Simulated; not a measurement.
This script for a relaxation driven by ASE of SnTe3, space group Fm-3m with the program through its Python package holds a mistake.

`ase_relax_snte3.py`:
```python
"""ASE drives the relaxation of SnTe3."""

import warnings

import dft as az
from ase import Atoms
from ase.calculators.calculator import Calculator, all_changes
from ase.filters import FrechetCellFilter
from ase.optimize import BFGS
from ase.units import GPa
import numpy as np


class Dft(Calculator):
    implemented_properties = ["energy", "free_energy", "forces", "stress"]

    def calculate(self, atoms=None, properties=("energy",), system_changes=all_changes):
        super().calculate(atoms, properties, system_changes)
        bare = self.atoms.copy()
        bare.set_constraint()
        bare.set_momenta(None)
        job = (
            az.Crystal.from_ase(bare).calculation()
            .functional(az.Functional.PBE, dispersion="d3bj")
            .basis(470, density_ratio=8)
            .kpoints(3, 3, 3)
            .occupations("fixed")
            .mixing("broyden", ndim=12, beta=0.2)
            .forces()
            .stress()
        )
        report = job.run(threads=1, pin="off").report
        self.results["free_energy"] = report["lagrangian_ev"]
        self.results["energy"] = report.get("lagrangian_sigma0_ev", report["lagrangian_ev"])
        self.results["forces"] = np.array(report["forces_ev_ang"])
        s = -np.array(report["stress_gpa"]) * GPa  # ASE counts tension as positive
        self.results["stress"] = s[[0, 1, 2, 1, 0, 0], [0, 1, 2, 2, 2, 1]]


def main() -> None:
    warnings.simplefilter("ignore")
    atoms = Atoms(
        ["Sn", "Te", "Te", "Te"],
        cell=[[0.0, 3.861219, 3.861219], [3.861219, 0.0, 3.861219], [3.861219, 3.861219, 0.0]],
        scaled_positions=[
            [0.0, 0.0, 0.0],
            [0.25, 0.25, 0.25],
            [0.75, 0.75, 0.75],
            [0.5, 0.5, 0.5],
        ],
        pbc=True,
    )
    atoms.calc = Dft()
    before = atoms.get_potential_energy(), atoms.get_volume()
    target = FrechetCellFilter(atoms)
    optimiser = BFGS(target, logfile=None)


    def tell():
        fmax = np.linalg.norm(target.get_forces(), axis=1).max()
        print(f"step {optimiser.nsteps:2d}  E = {atoms.get_potential_energy():.5f} eV  fmax = {fmax:.4f}  V = {atoms.get_volume():.3f} A^3")


    optimiser.attach(tell)
    met = optimiser.run(fmax=0.02, steps=12)
    print("threshold met:", bool(met), " energy gained:", round(before[0] - atoms.get_potential_energy(), 5), "eV")
    print("cell lengths and angles:", np.round(atoms.cell.cellpar(), 3))
    print(np.round(atoms.get_scaled_positions(), 4))


if __name__ == "__main__":
    main()
```

Running `python ase_relax_snte3.py` prints:
```text
step  0  E = -26964.96781 eV  fmax = 0.7033  V = 115.134 A^3
step  1  E = -26964.98814 eV  fmax = 0.6453  V = 114.270 A^3
step  2  E = -26965.08393 eV  fmax = 0.1071  V = 105.073 A^3
step  3  E = -26965.08617 eV  fmax = 0.0122  V = 106.335 A^3
threshold met: True  energy gained: 0.11836 eV
cell lengths and angles: [ 5.318  5.318  5.318 60.    60.    60.   ]
[[0.   0.   0.  ]
 [0.25 0.25 0.25]
 [0.75 0.75 0.75]
 [0.5  0.5  0.5 ]]
```

The script ran to its end, but the result can't be trusted. Why?

The fault: fixed occupations, though the bands overlap at this level of theory. The correction:

```diff
--- before
+++ after
@@ -26,3 +26,3 @@
             .kpoints(3, 3, 3)
-            .occupations("fixed")
+            .occupations("fermi_dirac", width=0.05)
             .mixing("broyden", ndim=12, beta=0.2)
```

After the fix:

`python ase_relax_snte3.py` gives:
```text
step  0  E = -26965.25086 eV  fmax = 0.8630  V = 115.134 A^3
step  1  E = -26965.28138 eV  fmax = 0.7930  V = 114.074 A^3
step  2  E = -26965.42294 eV  fmax = 0.1698  V = 102.718 A^3
step  3  E = -26965.42821 eV  fmax = 0.0235  V = 104.636 A^3
step  4  E = -26965.42832 eV  fmax = 0.0006  V = 104.401 A^3
threshold met: True  energy gained: 0.17746 eV
cell lengths and angles: [ 5.285  5.285  5.285 60.    60.    60.   ]
[[0.   0.   0.  ]
 [0.25 0.25 0.25]
 [0.75 0.75 0.75]
 [0.5  0.5  0.5 ]]
```

Caveats:
- These settings explore the input space; cutoff and mesh may be short of convergence.
- Dispersion corrections can be off by several per cent in the lattices of metals, and by several GPa in the pressure at a fixed cell.
- For a metal this mesh is far too coarse, so the numbers only illustrate the procedure.
- The structure comes from a database of computed cells and needn't be a stable or known phase.
- Run time: 13 s on 1 thread of Arm Neoverse V1, on a shared host, peak memory 0.62 GiB.
